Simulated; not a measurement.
# GeBr4: gradients and densities at the nuclei, part 2 of 4

Wanted: quadrupolar parameters for every site of GeBr4, with a sense of how robust they are. The cell is a refined structure from the COD. Planned: a single point, then a relaxation, then r2SCAN, then a check of ecutrho_ratio with magnetization.

DFT, PBE, plane-wave PAW, default files, scalar-relativistic, as far as a step names no other.

### 3 Ions relaxed at fixed cell

Input file input.yaml:

```yaml
crystal:
  lattice:
    - [11.1723, 0.0, 0.0]
    - [0.0, 11.1723, 0.0]
    - [0.0, 0.0, 11.1723]
  atoms:
    - { symbol: Ge, position: [0.13098, 0.13098, 0.13098] }
    - { symbol: Ge, position: [0.36902, 0.86902, 0.63098] }
    - { symbol: Ge, position: [0.63098, 0.36902, 0.86902] }
    - { symbol: Ge, position: [0.86902, 0.63098, 0.36902] }
    - { symbol: Ge, position: [0.86902, 0.86902, 0.86902] }
    - { symbol: Ge, position: [0.63098, 0.13098, 0.36902] }
    - { symbol: Ge, position: [0.36902, 0.63098, 0.13098] }
    - { symbol: Ge, position: [0.13098, 0.36902, 0.63098] }
    - { symbol: Br, position: [0.24787, 0.24787, 0.24787] }
    - { symbol: Br, position: [0.25213, 0.75213, 0.74787] }
    - { symbol: Br, position: [0.74787, 0.25213, 0.75213] }
    - { symbol: Br, position: [0.75213, 0.74787, 0.25213] }
    - { symbol: Br, position: [0.75213, 0.75213, 0.75213] }
    - { symbol: Br, position: [0.74787, 0.24787, 0.25213] }
    - { symbol: Br, position: [0.25213, 0.74787, 0.24787] }
    - { symbol: Br, position: [0.24787, 0.25213, 0.74787] }
    - { symbol: Br, position: [0.02029, 0.00838, 0.24865] }
    - { symbol: Br, position: [0.47971, 0.99162, 0.74865] }
    - { symbol: Br, position: [0.52029, 0.49162, 0.75135] }
    - { symbol: Br, position: [0.97971, 0.50838, 0.25135] }
    - { symbol: Br, position: [0.24865, 0.02029, 0.00838] }
    - { symbol: Br, position: [0.74865, 0.47971, 0.99162] }
    - { symbol: Br, position: [0.75135, 0.52029, 0.49162] }
    - { symbol: Br, position: [0.25135, 0.97971, 0.50838] }
    - { symbol: Br, position: [0.00838, 0.24865, 0.02029] }
    - { symbol: Br, position: [0.99162, 0.74865, 0.47971] }
    - { symbol: Br, position: [0.49162, 0.75135, 0.52029] }
    - { symbol: Br, position: [0.50838, 0.25135, 0.97971] }
    - { symbol: Br, position: [0.97971, 0.99162, 0.75135] }
    - { symbol: Br, position: [0.52029, 0.00838, 0.25135] }
    - { symbol: Br, position: [0.47971, 0.50838, 0.24865] }
    - { symbol: Br, position: [0.02029, 0.49162, 0.74865] }
    - { symbol: Br, position: [0.75135, 0.97971, 0.99162] }
    - { symbol: Br, position: [0.25135, 0.52029, 0.00838] }
    - { symbol: Br, position: [0.24865, 0.47971, 0.50838] }
    - { symbol: Br, position: [0.74865, 0.02029, 0.49162] }
    - { symbol: Br, position: [0.99162, 0.75135, 0.97971] }
    - { symbol: Br, position: [0.00838, 0.25135, 0.52029] }
    - { symbol: Br, position: [0.50838, 0.24865, 0.47971] }
    - { symbol: Br, position: [0.49162, 0.74865, 0.02029] }
kpoints:
  mp_grid: { grid: [3, 3, 3] }
scf:
  occupations: { method: fermi_dirac, width: 0.02 }
hamiltonian:
  xc: pbe
  pseudopotentials: { kind: paw }
output:
  forces: true
  stress: true
  populations: true
  efg:
    quadrupole_moments_barn: { Ge: -0.196, Br: 0.2579 }
    contact_densities: true
relax:
  f_tol: 0.02
  max_steps: 60
```

Started as:

```bash
$ dft run input.yaml --threads 1 --pin off --max-ram 3072MiB --backend cpu --events-out ev --progress --plain --runs-dir out
```

What it wrote:

```text
Warning: output.stress: scf.convergence.dr2_threshold = 1e-7 eV (the SCF's general default) is looser than the 4e-9 eV advised for a printed stress (1e-10 eV for each atom of the cell: 40). What an SCF threshold leaves in a stress goes as its square root, and in the free energy as the threshold itself, and one threshold admits the most on a small cell: of the crystals measured, under no hybrid functional and no lock of the moments, on runs that ended without the residual-converged pass, on stresses that held no estimate of that error, the worst erred by over 100 MPa in a component at 1e-7 eV an atom and by under 5 at 1e-10. Every solve of this run answers to scf.convergence.dr2_threshold, and the tensor of one is reported: a single SCF on the reported geometry and on this run's grids (its basis.xc_grid and basis.ecutrho_ratio typed), with scf.convergence.dr2_threshold at 4e-9 eV or tighter, prints it and tightens no other solve. Else set scf.convergence.dr2_threshold to 4e-9 eV or tighter. The threshold is an SCF's pass mark: one that does not reach it within its budget of iterations ends unconverged, or closes short of it on a stop that the run arms, and scf.convergence.dr2_threshold's page says what that costs each kind of run
Warning: RAYON_NUM_THREADS=1 ignored (pool sized by the plan → 1); use --threads N
[... 9 set-up lines as earlier in the session ...]
Crystal: 40 atoms, lattice volume = 1394.530 Å³
Basis set: ecut = 420 eV, 27201 PW (Γ), exchange–correlation on 150×150×150 points (8 copies of the dense FFT grid, shifted against one another)
Bands: 208, of which v1, the nominal top of the filled ones, is band 168 counted from 1 (167 counted from 0)
[... 2 set-up lines as earlier in the session ...]
k-points: 4 of 27
[... 8 set-up lines as earlier in the session ...]
SCF iter   1: F=—  HF=-123445.643541 eV  |F-HF|=—  |Δ(HF+E_count)|=         —  Δρ=8.09e-4  dr2=1.29e-2  ethr=1.77e-3  ⟨swp⟩=7.0  Hψ=3664  notcnv=0  defer=25
preconditioner: auto → Resta (q_TF=auto, 2.152 Å⁻¹)  ε∞=3.2  [insulator: Δε(μ)=3.197 eV  Ē_g=10.656 eV  σ=0.020 eV  W_gap=1.00  n_scr=250 (ndim 8)  ℏωp=15.9 eV  f_vac=0.066  D(μ)=0.00/eV (n_scr^D=0)  ε∞_Penn≈3.2]
SCF iter   2: F=—  HF=-123445.676656 eV  |F-HF|=—  |Δ(HF+E_count)|=   3.31e-2  Δρ=4.76e-4  dr2=2.82e-3  ethr=3.85e-6  ⟨swp⟩=3.0  Hψ=2062  notcnv=0  defer=128
SCF iter   3: F=—  HF=-123445.675755 eV  |F-HF|=—  |Δ(HF+E_count)|=   9.02e-4  Δρ=2.63e-4  dr2=6.75e-4  ethr=8.40e-7  ⟨swp⟩=3.0  Hψ=1472  notcnv=0  defer=128
SCF iter   4: F=—  HF=-123445.676634 eV  |F-HF|=—  |Δ(HF+E_count)|=   8.79e-4  Δρ=4.22e-5  dr2=5.70e-5  ethr=2.01e-7  ⟨swp⟩=2.0  Hψ=1192  notcnv=0  defer=128
SCF iter   5: F=—  HF=-123445.676665 eV  |F-HF|=—  |Δ(HF+E_count)|=   3.11e-5  Δρ=2.70e-5  dr2=1.30e-5  ethr=1.70e-8  ⟨swp⟩=2.0  Hψ=1008  notcnv=0  defer=128
SCF iter   6: F=-123445.676661 eV  HF=-123445.676664 eV  |F-HF|=3.03e-6  |Δ(HF+E_count)|=   9.71e-7  Δρ=1.29e-5  dr2=4.58e-6  ethr=2.98e-9  ⟨swp⟩=4.0  Hψ=2251  notcnv=0
SCF 1 converged in 6 iterations: F = -123445.676661 eV  dr2 = 4.58e-6
relax step   1: F+E_penalty+E_count = -123445.67666064 eV  Δ(F+E_penalty+E_count) = +0.000e0 eV  max|allowed force component| = 3.565e-1 eV/Å  Δτ_max = 0.0000 Å  (6 SCF iters, dr2 threshold 1.00e-5 eV, accepted)
Initial density: handed on by an earlier stage of this run
Initial wavefunctions: those handed on with the density
iter 1 solved again at ethr=2.61e-5 eV; its pass at ethr=3.10e-3 eV (dr2=8.78e-2 eV) is discarded
SCF iter   1: F=—  HF=-123446.046503 eV  |F-HF|=—  |Δ(HF+E_count)|=         —  Δρ=2.93e-3  dr2=8.89e-2  ethr=2.61e-5  ⟨swp⟩=2.0  Hψ=2967  notcnv=0  defer=128
preconditioner: auto → Resta (q_TF=auto, 2.152 Å⁻¹)  ε∞=3.3  [insulator: Δε(μ)=2.904 eV  Ē_g=10.465 eV  σ=0.020 eV  W_gap=1.00  n_scr=250 (ndim 8)  ℏωp=15.9 eV  f_vac=0.058  D(μ)=0.00/eV (n_scr^D=0)  ε∞_Penn≈3.3]
SCF iter   2: F=—  HF=-123446.026987 eV  |F-HF|=—  |Δ(HF+E_count)|=   1.95e-2  Δρ=1.39e-3  dr2=1.25e-2  ethr=2.61e-5  ⟨swp⟩=2.0  Hψ=1088  notcnv=0  defer=128
SCF iter   3: F=—  HF=-123446.025504 eV  |F-HF|=—  |Δ(HF+E_count)|=   1.48e-3  Δρ=3.49e-4  dr2=1.03e-3  ethr=3.73e-6  ⟨swp⟩=3.0  Hψ=1376  notcnv=0  defer=128
SCF iter   4: F=—  HF=-123446.024107 eV  |F-HF|=—  |Δ(HF+E_count)|=   1.40e-3  Δρ=8.42e-5  dr2=1.10e-4  ethr=3.05e-7  ⟨swp⟩=2.0  Hψ=1120  notcnv=0  defer=128
SCF iter   5: F=—  HF=-123446.024118 eV  |F-HF|=—  |Δ(HF+E_count)|=   1.03e-5  Δρ=2.91e-5  dr2=1.20e-5  ethr=3.28e-8  ⟨swp⟩=2.0  Hψ=1297  notcnv=0  defer=128
SCF iter   6: F=-123446.024131 eV  HF=-123446.024130 eV  |F-HF|=1.58e-6  |Δ(HF+E_count)|=   1.20e-5  Δρ=7.88e-6  dr2=9.89e-7  ethr=2.36e-9  ⟨swp⟩=4.0  Hψ=2613  notcnv=0
SCF 2 converged in 6 iterations: F = -123446.024131 eV  dr2 = 9.89e-7
relax step   2: F+E_penalty+E_count = -123446.02413140 eV  Δ(F+E_penalty+E_count) = -3.475e-1 eV  max|allowed force component| = 1.583e-2 eV/Å  Δτ_max = 0.0558 Å  (6 SCF iters, dr2 threshold 7.95e-6 eV, accepted)
iter 1 solved again at ethr=2.94e-10 eV; its pass at ethr=3.10e-3 eV (dr2=9.88e-7 eV) is discarded
SCF iter   1: F=—  HF=-123446.024131 eV  |F-HF|=—  |Δ(HF+E_count)|=         —  Δρ=7.86e-6  dr2=9.90e-7  ethr=2.94e-10  ⟨swp⟩=1.0  Hψ=1952  notcnv=0  defer=128
preconditioner: auto → Resta (q_TF=auto, 2.152 Å⁻¹)  ε∞=3.3  [insulator: Δε(μ)=2.874 eV  Ē_g=10.456 eV  σ=0.020 eV  W_gap=1.00  n_scr=250 (ndim 8)  ℏωp=15.9 eV  f_vac=0.057  D(μ)=0.00/eV (n_scr^D=0)  ε∞_Penn≈3.3]
SCF iter   2: F=—  HF=-123446.024131 eV  |F-HF|=—  |Δ(HF+E_count)|=   1.45e-7  Δρ=4.85e-6  dr2=4.61e-7  ethr=2.94e-10  ⟨swp⟩=1.8  Hψ=722  notcnv=0  defer=128
SCF iter   3: F=-123446.024132 eV  HF=-123446.024132 eV  |F-HF|=4.63e-9  |Δ(HF+E_count)|=   8.64e-7  Δρ=7.85e-7  dr2=1.01e-8  ethr=2.98e-11  ⟨swp⟩=2.2  Hψ=2728  notcnv=0
SCF 3 converged in 3 iterations: F = -123446.024132 eV  dr2 = 1.01e-8
relax step   3: F+E_penalty+E_count = -123446.02413164 eV  Δ(F+E_penalty+E_count) = -2.455e-7 eV  max|allowed force component| = 1.584e-2 eV/Å  Δτ_max = 0.0000 Å  (3 SCF iters, accepted)
SCF iter   1: F=—  HF=-123446.048046 eV  |F-HF|=—  |Δ(HF+E_count)|=         —  Δρ=4.93e-3  dr2=1.35e-1  ethr=4.77e-4  ⟨swp⟩=4.0  Hψ=1717  notcnv=0  defer=128
preconditioner: auto → Resta (q_TF=auto, 2.152 Å⁻¹)  ε∞=3.3  [insulator: Δε(μ)=2.864 eV  Ē_g=10.457 eV  σ=0.020 eV  W_gap=1.00  n_scr=250 (ndim 8)  ℏωp=15.9 eV  f_vac=0.053  D(μ)=0.00/eV (n_scr^D=0)  ε∞_Penn≈3.3]
SCF iter   2: F=—  HF=-123446.020337 eV  |F-HF|=—  |Δ(HF+E_count)|=   2.77e-2  Δρ=2.32e-3  dr2=2.90e-2  ethr=4.01e-5  ⟨swp⟩=3.0  Hψ=1695  notcnv=0  defer=128
SCF iter   3: F=—  HF=-123446.018354 eV  |F-HF|=—  |Δ(HF+E_count)|=   1.98e-3  Δρ=2.42e-4  dr2=6.31e-4  ethr=8.64e-6  ⟨swp⟩=2.0  Hψ=1408  notcnv=0  defer=128
SCF iter   4: F=—  HF=-123446.018675 eV  |F-HF|=—  |Δ(HF+E_count)|=   3.20e-4  Δρ=5.34e-5  dr2=4.54e-5  ethr=1.88e-7  ⟨swp⟩=2.8  Hψ=1320  notcnv=0  defer=128
SCF iter   5: F=—  HF=-123446.017231 eV  |F-HF|=—  |Δ(HF+E_count)|=   1.44e-3  Δρ=2.03e-5  dr2=9.82e-6  ethr=1.35e-8  ⟨swp⟩=2.0  Hψ=1213  notcnv=0  defer=128
SCF iter   6: F=—  HF=-123446.017235 eV  |F-HF|=—  |Δ(HF+E_count)|=   4.35e-6  Δρ=8.97e-6  dr2=2.65e-6  ethr=2.92e-9  ⟨swp⟩=2.0  Hψ=1374  notcnv=0  defer=128
SCF iter   7: F=—  HF=-123446.017236 eV  |F-HF|=—  |Δ(HF+E_count)|=   1.26e-6  Δρ=2.78e-6  dr2=1.68e-7  ethr=7.88e-10  ⟨swp⟩=2.0  Hψ=1376  notcnv=0  defer=128
SCF iter   8: F=-123446.017236 eV  HF=-123446.017236 eV  |F-HF|=2.84e-8  |Δ(HF+E_count)|=   2.46e-7  Δρ=8.61e-7  dr2=1.40e-8  ethr=2.98e-11  ⟨swp⟩=4.0  Hψ=2644  notcnv=0
SCF 4 converged in 8 iterations: F = -123446.017236 eV  dr2 = 1.40e-8
relax step   4: F+E_penalty+E_count = -123446.01723639 eV  Δ(F+E_penalty+E_count) = +6.895e-3 eV  max|allowed force component| = 1.702e-2 eV/Å  Δτ_max = 0.0519 Å  (8 SCF iters, rejected (line search))
SCF iter   1: F=—  HF=-123446.041287 eV  |F-HF|=—  |Δ(HF+E_count)|=         —  Δρ=3.36e-3  dr2=6.33e-2  ethr=1.93e-4  ⟨swp⟩=3.8  Hψ=1581  notcnv=0  defer=128
preconditioner: auto → Resta (q_TF=auto, 2.152 Å⁻¹)  ε∞=3.3  [insulator: Δε(μ)=2.879 eV  Ē_g=10.453 eV  σ=0.020 eV  W_gap=1.00  n_scr=250 (ndim 8)  ℏωp=15.9 eV  f_vac=0.056  D(μ)=0.00/eV (n_scr^D=0)  ε∞_Penn≈3.3]
SCF iter   2: F=—  HF=-123446.028404 eV  |F-HF|=—  |Δ(HF+E_count)|=   1.29e-2  Δρ=1.58e-3  dr2=1.38e-2  ethr=1.89e-5  ⟨swp⟩=2.0  Hψ=1600  notcnv=0  defer=128
SCF iter   3: F=—  HF=-123446.027371 eV  |F-HF|=—  |Δ(HF+E_count)|=   1.03e-3  Δρ=1.66e-4  dr2=3.07e-4  ethr=4.11e-6  ⟨swp⟩=2.0  Hψ=1408  notcnv=0  defer=128
SCF iter   4: F=—  HF=-123446.027507 eV  |F-HF|=—  |Δ(HF+E_count)|=   1.35e-4  Δρ=4.16e-5  dr2=2.83e-5  ethr=9.12e-8  ⟨swp⟩=2.0  Hψ=1108  notcnv=0  defer=128
SCF iter   5: F=—  HF=-123446.026079 eV  |F-HF|=—  |Δ(HF+E_count)|=   1.43e-3  Δρ=1.54e-5  dr2=5.96e-6  ethr=8.44e-9  ⟨swp⟩=2.0  Hψ=1313  notcnv=0  defer=128
SCF iter   6: F=—  HF=-123446.026082 eV  |F-HF|=—  |Δ(HF+E_count)|=   2.73e-6  Δρ=6.13e-6  dr2=1.08e-6  ethr=1.77e-9  ⟨swp⟩=2.0  Hψ=1376  notcnv=0  defer=128
SCF iter   7: F=-123446.026083 eV  HF=-123446.026083 eV  |F-HF|=8.06e-8  |Δ(HF+E_count)|=   1.04e-6  Δρ=1.69e-6  dr2=6.74e-8  ethr=2.98e-11  ⟨swp⟩=3.0  Hψ=3120  notcnv=0
SCF 5 converged in 7 iterations: F = -123446.026083 eV  dr2 = 6.74e-8
relax step   5: F+E_penalty+E_count = -123446.02608304 eV  Δ(F+E_penalty+E_count) = -1.951e-3 eV  max|allowed force component| = 7.581e-4 eV/Å  Δτ_max = 0.0178 Å  (7 SCF iters, accepted)
NSCF: frozen V_eff on 4 k-points
the band table was solved once a step of the walk had ended and its energy, with any forces and stress, was formed, with the checks that follow a solve (4161 applications of the Hamiltonian). They found nothing against the state; the energy, forces and stress were not computed again (output.eigenvalues in the input reference)
SCF converged after 7 iterations
Free energy (F): -123446.026083 eV
Harris-Foulkes:  -123446.026083 eV  (|F-HF|=8.06e-8)
Internal energy: -123446.026083 eV  (E = F + TS)
E sigma→0 (E₀):  -123446.026083 eV
Fermi energy:    2.309237 eV
--- Per-component energies (eV) ---
[... 14 lines left out ...]
--- Forces (eV/Å), atoms counted from 1 ---
  atom   1  Ge     0.00046748     0.00046748     0.00046748
  atom   2  Ge    -0.00046748    -0.00046748     0.00046748
  atom   3  Ge     0.00046748    -0.00046748    -0.00046748
  atom   4  Ge    -0.00046748     0.00046748    -0.00046748
  atom   5  Ge    -0.00046748    -0.00046748    -0.00046748
  atom   6  Ge     0.00046748     0.00046748    -0.00046748
[... 34 lines left out ...]
  max |Σ_I F_I| component: 1.41e-18 eV/Å
--- Stress (GPa, compression-positive) ---
        1.044108      -0.000000       0.000000
       -0.000000       1.044108       0.000000
        0.000000       0.000000       1.044108
  P = ⅓ Tr σ = 1.0441 GPa (10.441 kbar)
--- PAW observables at the nuclei: V_zz in 10²¹ V/m², potentials from the cell's mean, atoms counted from 1 ---
  atom   1  Ge V_zz =    -0.294439   η = 0.0000   by run symmetry: allowed   C_q = +1.3954 MHz
            electrostatic potential = -4314.481010 V   contact ρ = 210240.420072 e/Å³
  atom   2  Ge V_zz =    -0.294439   η = 0.0000   by run symmetry: allowed   C_q = +1.3954 MHz
            electrostatic potential = -4314.481010 V   contact ρ = 210240.420072 e/Å³
  atom   3  Ge V_zz =    -0.294439   η = 0.0000   by run symmetry: allowed   C_q = +1.3954 MHz
            electrostatic potential = -4314.481010 V   contact ρ = 210240.420072 e/Å³
  atom   4  Ge V_zz =    -0.294439   η = 0.0000   by run symmetry: allowed   C_q = +1.3954 MHz
            electrostatic potential = -4314.481010 V   contact ρ = 210240.420072 e/Å³
  atom   5  Ge V_zz =    -0.294439   η = 0.0000   by run symmetry: allowed   C_q = +1.3954 MHz
            electrostatic potential = -4314.481010 V   contact ρ = 210240.420072 e/Å³
  atom   6  Ge V_zz =    -0.294439   η = 0.0000   by run symmetry: allowed   C_q = +1.3954 MHz
            electrostatic potential = -4314.481010 V   contact ρ = 210240.420072 e/Å³
  atom   7  Ge V_zz =    -0.294439   η = 0.0000   by run symmetry: allowed   C_q = +1.3954 MHz
            electrostatic potential = -4314.481010 V   contact ρ = 210240.420072 e/Å³
  atom   8  Ge V_zz =    -0.294439   η = 0.0000   by run symmetry: allowed   C_q = +1.3954 MHz
            electrostatic potential = -4314.481010 V   contact ρ = 210240.420072 e/Å³
  atom   9  Br V_zz =   +60.506635   η = 0.0000   by run symmetry: allowed   C_q = +377.3190 MHz
            electrostatic potential = -4903.925100 V   contact ρ = 293248.839665 e/Å³
  atom  10  Br V_zz =   +60.506635   η = 0.0000   by run symmetry: allowed   C_q = +377.3190 MHz
            electrostatic potential = -4903.925100 V   contact ρ = 293248.839665 e/Å³
  atom  11  Br V_zz =   +60.506635   η = 0.0000   by run symmetry: allowed   C_q = +377.3190 MHz
            electrostatic potential = -4903.925100 V   contact ρ = 293248.839665 e/Å³
  atom  12  Br V_zz =   +60.506635   η = 0.0000   by run symmetry: allowed   C_q = +377.3190 MHz
            electrostatic potential = -4903.925100 V   contact ρ = 293248.839665 e/Å³
  atom  13  Br V_zz =   +60.506635   η = 0.0000   by run symmetry: allowed   C_q = +377.3190 MHz
            electrostatic potential = -4903.925100 V   contact ρ = 293248.839665 e/Å³
  atom  14  Br V_zz =   +60.506635   η = 0.0000   by run symmetry: allowed   C_q = +377.3190 MHz
            electrostatic potential = -4903.925100 V   contact ρ = 293248.839665 e/Å³
  atom  15  Br V_zz =   +60.506635   η = 0.0000   by run symmetry: allowed   C_q = +377.3190 MHz
            electrostatic potential = -4903.925100 V   contact ρ = 293248.839665 e/Å³
  atom  16  Br V_zz =   +60.506635   η = 0.0000   by run symmetry: allowed   C_q = +377.3190 MHz
            electrostatic potential = -4903.925100 V   contact ρ = 293248.839665 e/Å³
  atom  17  Br V_zz =   +59.866825   η = 0.0104   by run symmetry: allowed   C_q = +373.3292 MHz
            electrostatic potential = -4903.888329 V   contact ρ = 293248.568826 e/Å³
  atom  18  Br V_zz =   +59.866825   η = 0.0104   by run symmetry: allowed   C_q = +373.3292 MHz
            electrostatic potential = -4903.888329 V   contact ρ = 293248.568826 e/Å³
  atom  19  Br V_zz =   +59.866825   η = 0.0104   by run symmetry: allowed   C_q = +373.3292 MHz
            electrostatic potential = -4903.888329 V   contact ρ = 293248.568826 e/Å³
  atom  20  Br V_zz =   +59.866825   η = 0.0104   by run symmetry: allowed   C_q = +373.3292 MHz
            electrostatic potential = -4903.888329 V   contact ρ = 293248.568826 e/Å³
  atom  21  Br V_zz =   +59.866825   η = 0.0104   by run symmetry: allowed   C_q = +373.3292 MHz
            electrostatic potential = -4903.888329 V   contact ρ = 293248.568826 e/Å³
  atom  22  Br V_zz =   +59.866825   η = 0.0104   by run symmetry: allowed   C_q = +373.3292 MHz
            electrostatic potential = -4903.888329 V   contact ρ = 293248.568826 e/Å³
  atom  23  Br V_zz =   +59.866825   η = 0.0104   by run symmetry: allowed   C_q = +373.3292 MHz
            electrostatic potential = -4903.888329 V   contact ρ = 293248.568826 e/Å³
  atom  24  Br V_zz =   +59.866825   η = 0.0104   by run symmetry: allowed   C_q = +373.3292 MHz
            electrostatic potential = -4903.888329 V   contact ρ = 293248.568826 e/Å³
  atom  25  Br V_zz =   +59.866825   η = 0.0104   by run symmetry: allowed   C_q = +373.3292 MHz
            electrostatic potential = -4903.888329 V   contact ρ = 293248.568826 e/Å³
  atom  26  Br V_zz =   +59.866825   η = 0.0104   by run symmetry: allowed   C_q = +373.3292 MHz
            electrostatic potential = -4903.888329 V   contact ρ = 293248.568826 e/Å³
  atom  27  Br V_zz =   +59.866825   η = 0.0104   by run symmetry: allowed   C_q = +373.3292 MHz
            electrostatic potential = -4903.888329 V   contact ρ = 293248.568826 e/Å³
  atom  28  Br V_zz =   +59.866825   η = 0.0104   by run symmetry: allowed   C_q = +373.3292 MHz
            electrostatic potential = -4903.888329 V   contact ρ = 293248.568826 e/Å³
  atom  29  Br V_zz =   +59.866825   η = 0.0104   by run symmetry: allowed   C_q = +373.3292 MHz
            electrostatic potential = -4903.888329 V   contact ρ = 293248.568826 e/Å³
  atom  30  Br V_zz =   +59.866825   η = 0.0104   by run symmetry: allowed   C_q = +373.3292 MHz
            electrostatic potential = -4903.888329 V   contact ρ = 293248.568826 e/Å³
  atom  31  Br V_zz =   +59.866825   η = 0.0104   by run symmetry: allowed   C_q = +373.3292 MHz
            electrostatic potential = -4903.888329 V   contact ρ = 293248.568826 e/Å³
  atom  32  Br V_zz =   +59.866825   η = 0.0104   by run symmetry: allowed   C_q = +373.3292 MHz
            electrostatic potential = -4903.888329 V   contact ρ = 293248.568826 e/Å³
  atom  33  Br V_zz =   +59.866825   η = 0.0104   by run symmetry: allowed   C_q = +373.3292 MHz
            electrostatic potential = -4903.888329 V   contact ρ = 293248.568826 e/Å³
  atom  34  Br V_zz =   +59.866825   η = 0.0104   by run symmetry: allowed   C_q = +373.3292 MHz
            electrostatic potential = -4903.888329 V   contact ρ = 293248.568826 e/Å³
  atom  35  Br V_zz =   +59.866825   η = 0.0104   by run symmetry: allowed   C_q = +373.3292 MHz
            electrostatic potential = -4903.888329 V   contact ρ = 293248.568826 e/Å³
  atom  36  Br V_zz =   +59.866825   η = 0.0104   by run symmetry: allowed   C_q = +373.3292 MHz
            electrostatic potential = -4903.888329 V   contact ρ = 293248.568826 e/Å³
  atom  37  Br V_zz =   +59.866825   η = 0.0104   by run symmetry: allowed   C_q = +373.3292 MHz
            electrostatic potential = -4903.888329 V   contact ρ = 293248.568826 e/Å³
  atom  38  Br V_zz =   +59.866825   η = 0.0104   by run symmetry: allowed   C_q = +373.3292 MHz
            electrostatic potential = -4903.888329 V   contact ρ = 293248.568826 e/Å³
  atom  39  Br V_zz =   +59.866825   η = 0.0104   by run symmetry: allowed   C_q = +373.3292 MHz
            electrostatic potential = -4903.888329 V   contact ρ = 293248.568826 e/Å³
  atom  40  Br V_zz =   +59.866825   η = 0.0104   by run symmetry: allowed   C_q = +373.3292 MHz
            electrostatic potential = -4903.888329 V   contact ρ = 293248.568826 e/Å³
--- Band table (eV) ---
[... 4 lines left out ...]
--- Relaxed structure (5 steps of the walk, 4 accepted, 0 SCFs on fresh bases) ---
  F+E_penalty+E_count = -123446.02608304 eV   max|allowed force component| = 7.581e-4 eV/Å
  atoms:
[... 40 lines left out ...]
--- Löwdin populations: 40 sites ---
  site symbol       q [e]
[... 40 lines left out ...]
  spilling = 0.005208 (of n_electrons = 336.000000)
```

Run time: 6.7 min. Hardware: 1 thread of Arm Neoverse V1, shared host; peak memory 2.3 GiB.

The steps of the relaxation:

| step | energy change (eV) | largest force component (eV/Å) |
| --- | --- | --- |
| 1 | 0.0000 | 0.357 |
| 2 | -0.3475 | 0.016 |
| 3 | -0.3475 | 0.016 |
| 4 (rejected) | -0.3406 | 0.017 |
| 5 | -0.3494 | 0.001 |

Atom 31 and its like (Br) moved farthest, 0.039 Å; the mean move was 0.031 Å.

At the end: gap on the mesh 2.88 eV, largest force 0.001 eV/Å, pressure 1.0 GPa.

Against step 2 (V_zz in 10²¹ V/m²):

| site | atoms | V_zz, PBE | V_zz, PBE relaxed | η, PBE | η, PBE relaxed |
| --- | --- | --- | --- | --- | --- |
| Ge | 1, 2, 3, … | -0.19 | -0.29 | 0.00 | 0.00 |
| Br9 | 9, 10, 11, … | 58.2 | 60.5 | 0.00 | 0.00 |
| Br17 | 17, 18, 19, … | 57.7 | 59.9 | 0.01 | 0.01 |

The printed gradients, by site:

| site | atoms | first shell | V_zz (10²¹ V/m²) | η | C_Q (MHz) |
| --- | --- | --- | --- | --- | --- |
| Ge | 1, 2, 3, 4, … | 4 Br at 2.30–2.31 Å | -0.29 | 0.00 | 1.40 (⁷³Ge) |
| Br9 | 9, 10, 11, 12, … | 1 Ge at 2.30 Å | 60.5 | 0.00 | 377 (⁸¹Br) |
| Br17 | 17, 18, 19, 20, … | 1 Ge at 2.31 Å | 59.9 | 0.01 | 373 (⁸¹Br) |

Direction of the V_zz axis (Cartesian unit vector):

| site | atom | x | y | z |
| --- | --- | --- | --- | --- |
| Ge | 1 | 0.58 | 0.58 | 0.58 |
| Br9 | 9 | 0.58 | 0.58 | 0.58 |
| Br17 | 17 | 0.54 | 0.60 | -0.59 |

The sizes of the gradients above 0.15 moved by 4 % in the median, 56 % at the site that moves most (small gradients counted from 0.15; Ge, -0.19 to -0.29).

[end of part 2 of 4]
